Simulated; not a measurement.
# Ge: vibrational, elastic and dielectric response, part 2 of 2

This session takes Ge and sets out to relax to small forces and stress, get the zone-centre modes, read the electric field gradients at the nuclei and get the elastic tensor.

DFT PBEsol, scalar-relativistic, plane waves, PAW.

### 4 Electric field gradients at the nuclei

input.yaml

```yaml
crystal:
  lattice:
    - [-2.5642551569, 2.5642551569, 1.3975492553]
    - [2.5642551569, -2.5642551569, 1.3975492553]
    - [2.5642551569, 2.5642551569, -1.3975492553]
  atoms:
    - { symbol: Ge, position: [0.25, 0.75, 0.5] }
    - { symbol: Ge, position: [0.5, 0.5, 0.0] }
basis:
  ecutwfc: 420
kpoints:
  mp_grid: { grid: [16, 16, 16] }
hamiltonian:
  xc: pbesol
scf:
  occupations: { method: fermi_dirac, width: 0.15 }
output:
  forces: true
  stress: true
  eigenvalues: true
  efg: {}
checkpoint:
  read: start.run
  write: ck
  compress: false
  write_wavefunctions: false
  write_every: 100000
```

Launch:

```
dft run input.yaml --threads 1 --pin off --max-ram 4096MiB --backend cpu --events-out ev --progress --plain --runs-dir out
```

Output (excerpt; [...] marks lines left out):

```text
Warning: RAYON_NUM_THREADS=1 ignored (pool sized by the plan → 1); use --threads N
[...]
Pseudopotentials: kind: paw
Pseudopotential: Ge, paw, valence charge 14, recommended cutoff 420 eV (normal), Ge.paw
Functional definition: PBEsol
[...]
Crystal: 2 atoms, lattice volume = 36.758 Å³
Basis set: ecut = 420 eV, 725 PW (Γ), exchange–correlation on 54×54×54 points (8 copies of the dense FFT grid, shifted against one another)
Bands: 18, of which v1, the nominal top of the filled ones, is band 14 counted from 1 (13 counted from 0)
Symmetry: 16 space group operations
Space group: I41/amd (ITA 141), of the structure as read, at distance tolerance 3.3e-5 Å
k-points: 349 of 4096
[...]
SCF iter   1: F=—  HF=-8506.693208 eV  |F-HF|=—  |Δ(HF+E_count)|=         —  Δρ=2.10e-7  dr2=1.01e-11  ethr=1.35e-8  ⟨swp⟩=3.0  Hψ=42046  notcnv=0
[...]
Fermi energy:    11.166095 eV
[...]
--- Forces (eV/Å), atoms counted from 1 ---
  atom   1  Ge     0.00000000    -0.00000000     0.00000000
  atom   2  Ge     0.00000000     0.00000000     0.00000000
[...]
--- Stress (GPa, compression-positive) ---
        0.001154       0.000000       0.000000
        0.000000       0.001154      -0.000000
        0.000000       0.000000      -0.002078
  P = ⅓ Tr σ = 0.0001 GPa (0.001 kbar)
--- PAW observables at the nuclei: V_zz in 10²¹ V/m², potentials from the cell's mean, atoms counted from 1 ---
  atom   1  Ge V_zz =    +2.811733   η = 0.0000   by run symmetry: allowed
            electrostatic potential = -4324.500327 V   contact ρ = none
  atom   2  Ge V_zz =    +2.811733   η = 0.0000   by run symmetry: allowed
            electrostatic potential = -4324.500327 V   contact ρ = none
--- Band table (eV; the first three rows and the last of 349) ---
  k-point 0: bands = ["-13.5623", "-13.5142", "-13.4855", "-13.4813", "-13.3761", "-13.3761", "-13.3693", "-13.3693", "-13.3042", "-13.2358", "-2.2135", "7.1753", "8.8240", "8.8240", "14.3992", "18.8464", "18.8464", "19.3022"]
[...]
```

It took 8.2 s on 1 thread of Arm Neoverse V2, shared host; peak memory 0.47 GiB.

Field gradients at the distinct sites:

```csv
atom,V_zz (10²¹ V/m²),η
Ge1,2.81,0.00
```

### 5 Elastic constants, atoms relaxed

Edit input.yaml of step 4 so:

```diff
@@ -20,8 +20,4 @@
   eigenvalues: true
-  efg: {}
-checkpoint:
-  read: start.run
-  write: ck
-  compress: false
-  write_wavefunctions: false
-  write_every: 100000
+elastic:
+  mode: relaxed_ion
+  amplitude: 0.005
```

Launch:

```
dft run input.yaml --threads 1 --pin off --max-ram 4096MiB --backend cpu --events-out ev --progress --plain --runs-dir out
```

Output:

```text
Warning: RAYON_NUM_THREADS=1 ignored (pool sized by the plan → 1); use --threads N
band count auto-derived: 19 (N_el = 28.0; filled up to band 14; 18 by the electrons, moments and atoms)
[... 6 set-up lines as earlier in the session ...]
Crystal: 2 atoms, lattice volume = 36.758 Å³
Basis set: ecut = 420 eV, 725 PW (Γ), exchange–correlation on 54×54×54 points (8 copies of the dense FFT grid, shifted against one another)
Bands: 19, of which v1, the nominal top of the filled ones, is band 14 counted from 1 (13 counted from 0)
[... 2 set-up lines as earlier in the session ...]
k-points: 349 of 4096
[... 7 set-up lines as earlier in the session ...]
SCF iter   1: F=—  HF=-8506.694348 eV  |F-HF|=—  |Δ(HF+E_count)|=         —  Δρ=2.29e-3  dr2=1.22e-3  ethr=1.77e-3  ⟨swp⟩=5.1  Hψ=28145  notcnv=0
preconditioner: auto → Kerker (q_TF=auto, 2.607 Å⁻¹)  [metal: Δε(μ)=0.004 eV  Ē_g=24.499 eV  σ=0.150 eV  W_gap=0.01  n_scr=16 (ndim 8)  ℏωp=32.4 eV  f_vac=0.000  D(μ)=0.75/eV (n_scr^D=4)]
SCF iter   2: F=—  HF=-8506.693212 eV  |F-HF|=—  |Δ(HF+E_count)|=   1.14e-3  Δρ=1.16e-3  dr2=3.58e-4  ethr=4.35e-6  ⟨swp⟩=2.0  Hψ=13986  notcnv=0
SCF iter   3: F=—  HF=-8506.693216 eV  |F-HF|=—  |Δ(HF+E_count)|=   3.11e-6  Δρ=6.17e-4  dr2=1.16e-4  ethr=1.28e-6  ⟨swp⟩=1.0  Hψ=6594  notcnv=0
SCF iter   4: F=—  HF=-8506.693209 eV  |F-HF|=—  |Δ(HF+E_count)|=   7.05e-6  Δρ=7.73e-5  dr2=1.84e-6  ethr=4.15e-7  ⟨swp⟩=2.1  Hψ=7613  notcnv=0
SCF iter   5: F=—  HF=-8506.693208 eV  |F-HF|=—  |Δ(HF+E_count)|=   8.68e-7  Δρ=1.10e-5  dr2=3.95e-8  ethr=6.56e-9  ⟨swp⟩=2.8  Hψ=11022  notcnv=0
SCF iter   6: F=—  HF=-8506.693208 eV  |F-HF|=—  |Δ(HF+E_count)|=  7.06e-10  Δρ=2.75e-6  dr2=2.35e-9  ethr=1.41e-10  ⟨swp⟩=2.1  Hψ=11561  notcnv=0
SCF iter   7: F=—  HF=-8506.693208 eV  |F-HF|=—  |Δ(HF+E_count)|=  3.87e-10  Δρ=4.04e-7  dr2=5.86e-11  ethr=8.39e-12  ⟨swp⟩=2.5  Hψ=10478  notcnv=0
SCF iter   8: F=—  HF=-8506.693208 eV  |F-HF|=—  |Δ(HF+E_count)|=  2.73e-11  Δρ=1.03e-7  dr2=3.08e-12  ethr=2.09e-13 (applied; sched 1.00e-12)  ⟨swp⟩=2.0  Hψ=11248  notcnv=0
SCF iter   9: F=—  HF=-8506.693208 eV  |F-HF|=—  |Δ(HF+E_count)|=  1.82e-12  Δρ=2.33e-8  dr2=1.49e-13  ethr=1.10e-14 (applied; sched 1.00e-12)  ⟨swp⟩=2.1  Hψ=10789  notcnv=0  defer=34
SCF iter  10: F=-8506.693208 eV  HF=-8506.693208 eV  |F-HF|=0.00e0  |Δ(HF+E_count)|=    0.00e0  Δρ=3.97e-9  dr2=3.27e-15  ethr=1.00e-12  ⟨swp⟩=4.3  Hψ=19903  notcnv=0
SCF 1 converged in 10 iterations: F = -8506.693208 eV  dr2 = 3.27e-15
[... 1 line left out ...]
Symmetry: 8 space group operations
k-points: 621 of 4096
[... 15 lines left out ...]
SCF 2 converged in 11 iterations: F = -8506.691164 eV  dr2 = 7.02e-15
relax step   1: F+E_penalty+E_count = -8506.69116413 eV  Δ(F+E_penalty+E_count) = +0.000e0 eV  max|allowed force component| = 2.806e-2 eV/Å  Δτ_max = 0.0000 Å  (11 SCF iters, accepted)
[... from here on, the SCF cycles and remarks between the steps are left out, and one step in 2 is shown ...]
relax step   2: F+E_penalty+E_count = -8506.69148989 eV  Δ(F+E_penalty+E_count) = -3.258e-4 eV  max|allowed force component| = 1.814e-2 eV/Å  Δτ_max = 0.0071 Å  (9 SCF iters, accepted)
relax step   1: F+E_penalty+E_count = -8506.69270491 eV  Δ(F+E_penalty+E_count) = +0.000e0 eV  max|allowed force component| = 1.351e-2 eV/Å  Δτ_max = 0.0000 Å  (10 SCF iters, accepted)
relax step   3: F+E_penalty+E_count = -8506.69283785 eV  Δ(F+E_penalty+E_count) = -6.413e-8 eV  max|allowed force component| = 4.083e-7 eV/Å  Δτ_max = 0.0002 Å  (7 SCF iters, accepted)
relax step   2: F+E_penalty+E_count = -8506.69284413 eV  Δ(F+E_penalty+E_count) = -1.197e-4 eV  max|allowed force component| = 5.679e-4 eV/Å  Δτ_max = 0.0091 Å  (9 SCF iters, accepted)
relax step   1: F+E_penalty+E_count = -8506.69129880 eV  Δ(F+E_penalty+E_count) = +0.000e0 eV  max|allowed force component| = 2.414e-2 eV/Å  Δτ_max = 0.0000 Å  (11 SCF iters, accepted)
relax step   3: F+E_penalty+E_count = -8506.69175486 eV  Δ(F+E_penalty+E_count) = -2.449e-7 eV  max|allowed force component| = 2.746e-6 eV/Å  Δτ_max = 0.0004 Å  (7 SCF iters, accepted)
relax step   2: F+E_penalty+E_count = -8506.69269213 eV  Δ(F+E_penalty+E_count) = -1.604e-5 eV  max|allowed force component| = 3.523e-3 eV/Å  Δτ_max = 0.0010 Å  (8 SCF iters, accepted)
relax step   4: F+E_penalty+E_count = -8506.69269370 eV  Δ(F+E_penalty+E_count) = -3.081e-9 eV  max|allowed force component| = 3.220e-5 eV/Å  Δτ_max = 0.0000 Å  (5 SCF iters, accepted)
relax step   2: F+E_penalty+E_count = -8506.69307954 eV  Δ(F+E_penalty+E_count) = -4.368e-6 eV  max|allowed force component| = 5.655e-6 eV/Å  Δτ_max = 0.0007 Å  (8 SCF iters, accepted)
relax step   2: F+E_penalty+E_count = -8506.69307954 eV  Δ(F+E_penalty+E_count) = -4.367e-6 eV  max|allowed force component| = 3.105e-5 eV/Å  Δτ_max = 0.0007 Å  (8 SCF iters, accepted)
relax step   2: F+E_penalty+E_count = -8506.69269370 eV  Δ(F+E_penalty+E_count) = -1.761e-5 eV  max|allowed force component| = 2.995e-5 eV/Å  Δτ_max = 0.0015 Å  (9 SCF iters, accepted)
[... 3 lines left out ...]
SCF 35 converged in 2 iterations: F = -8506.692694 eV  dr2 = 3.07e-15
[... 9 lines left out ...]
SCF 36 converged in 7 iterations: F = -8506.692636 eV  dr2 = 4.99e-14
[... 8 lines left out ...]
SCF 37 converged in 7 iterations: F = -8506.692636 eV  dr2 = 9.09e-15
[... 6 lines left out ...]
SCF 38 converged in 5 iterations: F = -8506.693065 eV  dr2 = 2.81e-14
[... 5 lines left out ...]
SCF 39 converged in 5 iterations: F = -8506.693065 eV  dr2 = 2.82e-14
SCF converged after 10 iterations
Free energy (F): -8506.693208 eV
Harris-Foulkes:  -8506.693208 eV  (|F-HF|=0.00e0)
Internal energy: -8506.637136 eV  (E = F + TS)
E sigma→0 (E₀):  -8506.665172 eV
Entropy (-TS):   -0.056072 eV (-28.036 meV/atom)
Fermi energy:    11.166096 eV
--- Per-component energies (eV) ---
  E_band       = -222.243716
  E_kinetic    = 222.481361
  E_local      = -4279.577780  (includes V_loc(G=0)·N_el)
  E_nonlocal   = 836.333779
  E_hartree    = 1873.767241
  E_xc         = -150.591671
  E_vxc        = -130.189786  (∫ρ·V_xc dr)
  E_paw        = -3954.070312  (= ΣΔE_a)
  E_vpaw       = -618.826363  (= ΣTr[D̂ρ^β])
  E_aug_tail   = 0.000591  (compensation charges beyond the density's cutoff)
  E_ewald      = -3056.816217
  E_core_change = 1.835872  (= ΣΔE_core)
  E_smearing   = -0.056072  (= −TS)
  E_closure    = -0.000000  (closes the sum)
  Σ components = -8506.693208   (vs F -8506.693208, Δ=0.00e0)
--- Forces (eV/Å), atoms counted from 1 ---
  atom   1  Ge    -0.00000000    -0.00000000     0.00000000
  atom   2  Ge    -0.00000000     0.00000000     0.00000000
  max |Σ_I F_I| component: 1.39e-17 eV/Å
--- Stress (GPa, compression-positive) ---
        0.001150       0.000000      -0.000000
        0.000000       0.001150      -0.000000
        0.000000       0.000000      -0.002082
  P = ⅓ Tr σ = 0.0001 GPa (0.001 kbar)
--- Band table (eV; the first three rows and the last of 349) ---
  k-point 0: bands = ["-13.5623", "-13.5142", "-13.4855", "-13.4813", "-13.3761", "-13.3761", "-13.3693", "-13.3693", "-13.3042", "-13.2358", "-2.2135", "7.1753", "8.8240", "8.8240", "14.3992", "18.8464", "18.8464", "19.3022", "19.5105"]
  k-point 1: bands = ["-13.5601", "-13.5146", "-13.4836", "-13.4826", "-13.3770", "-13.3749", "-13.3687", "-13.3685", "-13.3055", "-13.2380", "-2.1699", "6.7108", "8.8719", "9.1826", "14.6288", "18.2452", "18.5977", "19.4646", "19.5468"]
  k-point 2: bands = ["-13.5538", "-13.5158", "-13.4864", "-13.4777", "-13.3799", "-13.3716", "-13.3670", "-13.3661", "-13.3094", "-13.2447", "-2.0392", "5.8219", "9.0151", "9.7761", "15.2954", "17.2930", "17.9698", "19.3409", "19.5938"]
  k-point 348: bands = ["-13.5207", "-13.5207", "-13.3923", "-13.3923", "-13.3779", "-13.3779", "-13.3737", "-13.3737", "-13.3659", "-13.3659", "2.2865", "2.2865", "5.1945", "5.1945", "17.2614", "17.2614", "22.3258", "22.3258", "26.5842"]
--- Elastic constants: 4 strain directions × 4 members + reference (group order 16) ---
  dense FFT box of the reference and of every strained cell: 27×27×27
  strains applied: 11, 33, 23, 12; error gains: componentwise 1.00 (the most a stress slope's error grows in a printed constant), spectral 1.41 (1 for all six strains in a standard setting)
  C = ∂σ_k/∂η_j (tension-positive GPa; Voigt order 11 22 33 23 13 12):
       128.001     58.804     51.347     -0.000      0.000      0.000
        58.804    128.001     51.347     -0.000      0.000      0.000
        51.341     51.341    126.488      0.000      0.000      0.000
         0.000      0.000     -0.000     44.948      0.000      0.000
         0.000      0.000     -0.000      0.000     44.948      0.000
         0.000      0.000      0.000      0.000      0.000     49.983
  reference stress σ⁰ (GPa):     -0.001     -0.001      0.002     -0.000      0.000     -0.000
  C* (energy form; C + prestress term) asymmetry max|C*_kj − C*_jk| = 2.574e-3 GPa — a small one proves nothing (zero by symmetry where the batch's group is 432, −43m or m−3m); a large one is finite-difference/SCF noise where every solve meets its electron count
  moduli (Voigt/Reuss/Hill, GPa): K = 78.39/78.31/78.35   G = 42.71/42.01/42.36   E = 107.67   ν = 0.271
  mechanically stable: yes (min eigenvalue of sym C = 44.95 GPa)
  strain η (Voigt 11):  stress-route row diagonal C_11 = 128.00 GPa, energy-path curvature d²(F+E_count+ΔE)/dδ²/Ω₀ = 127.94 GPa
    cells at ±δ against ±2δ: C21 58.74 and 58.53 GPa, apart by 0.16 % of the column's largest entry
         δ    σ_11 (GPa)             F (eV)   n_scf  n_hpsi   n_pw
    -1.000e-2      -1.2991       -8506.6917239       2  101045    730   relax 3 steps, max|allowed force component| 4.03e-5 eV/Å
    -5.000e-3      -0.6454       -8506.6928378       2  100815    735   relax 3 steps, max|allowed force component| 4.08e-7 eV/Å
     5.000e-3       0.6350       -8506.6928444       2   99995    740   relax 3 steps, max|allowed force component| 7.20e-7 eV/Å
     1.000e-2       1.2643       -8506.6917549       2  100684    745   relax 3 steps, max|allowed force component| 2.75e-6 eV/Å
  strain η (Voigt 33):  stress-route row diagonal C_33 = 126.49 GPa, energy-path curvature d²(F+E_count+ΔE)/dδ²/Ω₀ = 126.80 GPa
    cells at ±δ against ±2δ: C33 126.63 and 127.05 GPa, apart by 0.33 % of the column's largest entry
         δ    σ_33 (GPa)             F (eV)   n_scf  n_hpsi   n_pw
    -1.000e-2      -1.3762       -8506.6916744       9  131672    730   relax 0 steps, max|allowed force component| 1.39e-17 eV/Å
    -5.000e-3      -0.6580       -8506.6928368       5  106245    733   relax 0 steps, max|allowed force component| 6.94e-18 eV/Å
     5.000e-3       0.6082       -8506.6928531       6  119072    741   relax 0 steps, max|allowed force component| 1.73e-17 eV/Å
     1.000e-2       1.1647       -8506.6918322       7  107324    745   relax 0 steps, max|allowed force component| 1.73e-18 eV/Å
  strain η (Voigt 23):  stress-route row diagonal C_44 = 44.95 GPa, energy-path curvature d²(F+E_count+ΔE)/dδ²/Ω₀ = 44.95 GPa
    cells at ±δ against ±2δ: C44 44.92 and 44.82 GPa, apart by 0.22 % of the column's largest entry
         δ    σ_23 (GPa)             F (eV)   n_scf  n_hpsi   n_pw
    -1.000e-2      -0.4482       -8506.6926937       2  178740    737   relax 4 steps, max|allowed force component| 3.22e-5 eV/Å
    -5.000e-3      -0.2246       -8506.6930795       2  178359    737   relax 2 steps, max|allowed force component| 5.65e-6 eV/Å
     5.000e-3       0.2246       -8506.6930795       2  178553    737   relax 2 steps, max|allowed force component| 3.11e-5 eV/Å
     1.000e-2       0.4482       -8506.6926937       2  178376    737   relax 2 steps, max|allowed force component| 2.99e-5 eV/Å
  strain η (Voigt 12):  stress-route row diagonal C_66 = 49.98 GPa, energy-path curvature d²(F+E_count+ΔE)/dδ²/Ω₀ = 49.99 GPa
    cells at ±δ against ±2δ: C66 49.97 and 49.93 GPa, apart by 0.08 % of the column's largest entry
         δ    σ_12 (GPa)             F (eV)   n_scf  n_hpsi   n_pw
    -1.000e-2      -0.4993       -8506.6926358       7  189700    734   relax 0 steps, max|allowed force component| 6.94e-18 eV/Å
    -5.000e-3      -0.2499       -8506.6930653       5  192736    734   relax 0 steps, max|allowed force component| 2.78e-17 eV/Å
     5.000e-3       0.2499       -8506.6930653       5  185946    734   relax 0 steps, max|allowed force component| 3.47e-17 eV/Å
     1.000e-2       0.4993       -8506.6926358       7  178061    734   relax 0 steps, max|allowed force component| 8.67e-18 eV/Å
```

Wall time 15 min (1 thread of Arm Neoverse V2, shared host); peak memory 0.91 GiB.

Derived from the tensor and the density, 6.562 g/cm³, with v_l = √((B+4G/3)/ρ), v_t = √(G/ρ), v_m = [(2/v_t³+1/v_l³)/3]^(−1/3) and Θ = (ħ/k_B)·v_m·(6π²n/V)^(1/3):

| quantity | value |
| --- | --- |
| bulk modulus B | 78.3 GPa |
| shear modulus G | 42.4 GPa |
| B/G | 1.85 |
| universal anisotropy index | 0.08 |
| sound speeds v_l, v_t | 4533, 2541 m/s |
| Debye temperature Θ | 319 K |

Young's modulus by Cartesian direction:

| direction | E (GPa) |
| --- | --- |
| (1, 0, 0) | 94 |
| (0, 1, 0) | 94 |
| (0, 0, 1) | 98 |
| (1, 1, 0) | 118 |
| (1, 0, 1) | 107 |
| (0, 1, 1) | 107 |
| (1, 1, 1) | 116 |

### 6 Results

What follows sums up all 2 parts.

| quantity | value |
| --- | --- |
| optical modes at Γ | 71 to 174 cm⁻¹ |
| largest V_zz, in size | 2.81 ×10²¹ V/m² at Ge |
| C11, C12, C44 (relaxed-ion) | 128, 59, 45 GPa |
| C33, C13, C66 (relaxed-ion) | 126, 51, 50 GPa |
| B, G, E (Hill) (relaxed-ion) | 78, 42, 108 GPa |
| Poisson ratio (relaxed-ion) | 0.27 |
| Debye temperature | 319 K |

All optical modes at Γ are real, so no distortion that keeps the cell lowers the energy to second order; that says nothing of other wave vectors. Ge1 feels the strongest gradient, 2.81 ×10²¹ V/m². η is zero at all sites: each lies on an axis of threefold or higher symmetry, or has no gradient. The tensor is positive definite (least eigenvalue 45 GPa), so the crystal resists every homogeneous strain. B/G = 1.85 lies over 1.75, which by Pugh's rule of thumb suggests ductile behaviour; Young's modulus ranges from about 94 to 118 GPa with direction. For a metal these values are sensitive to the k mesh.
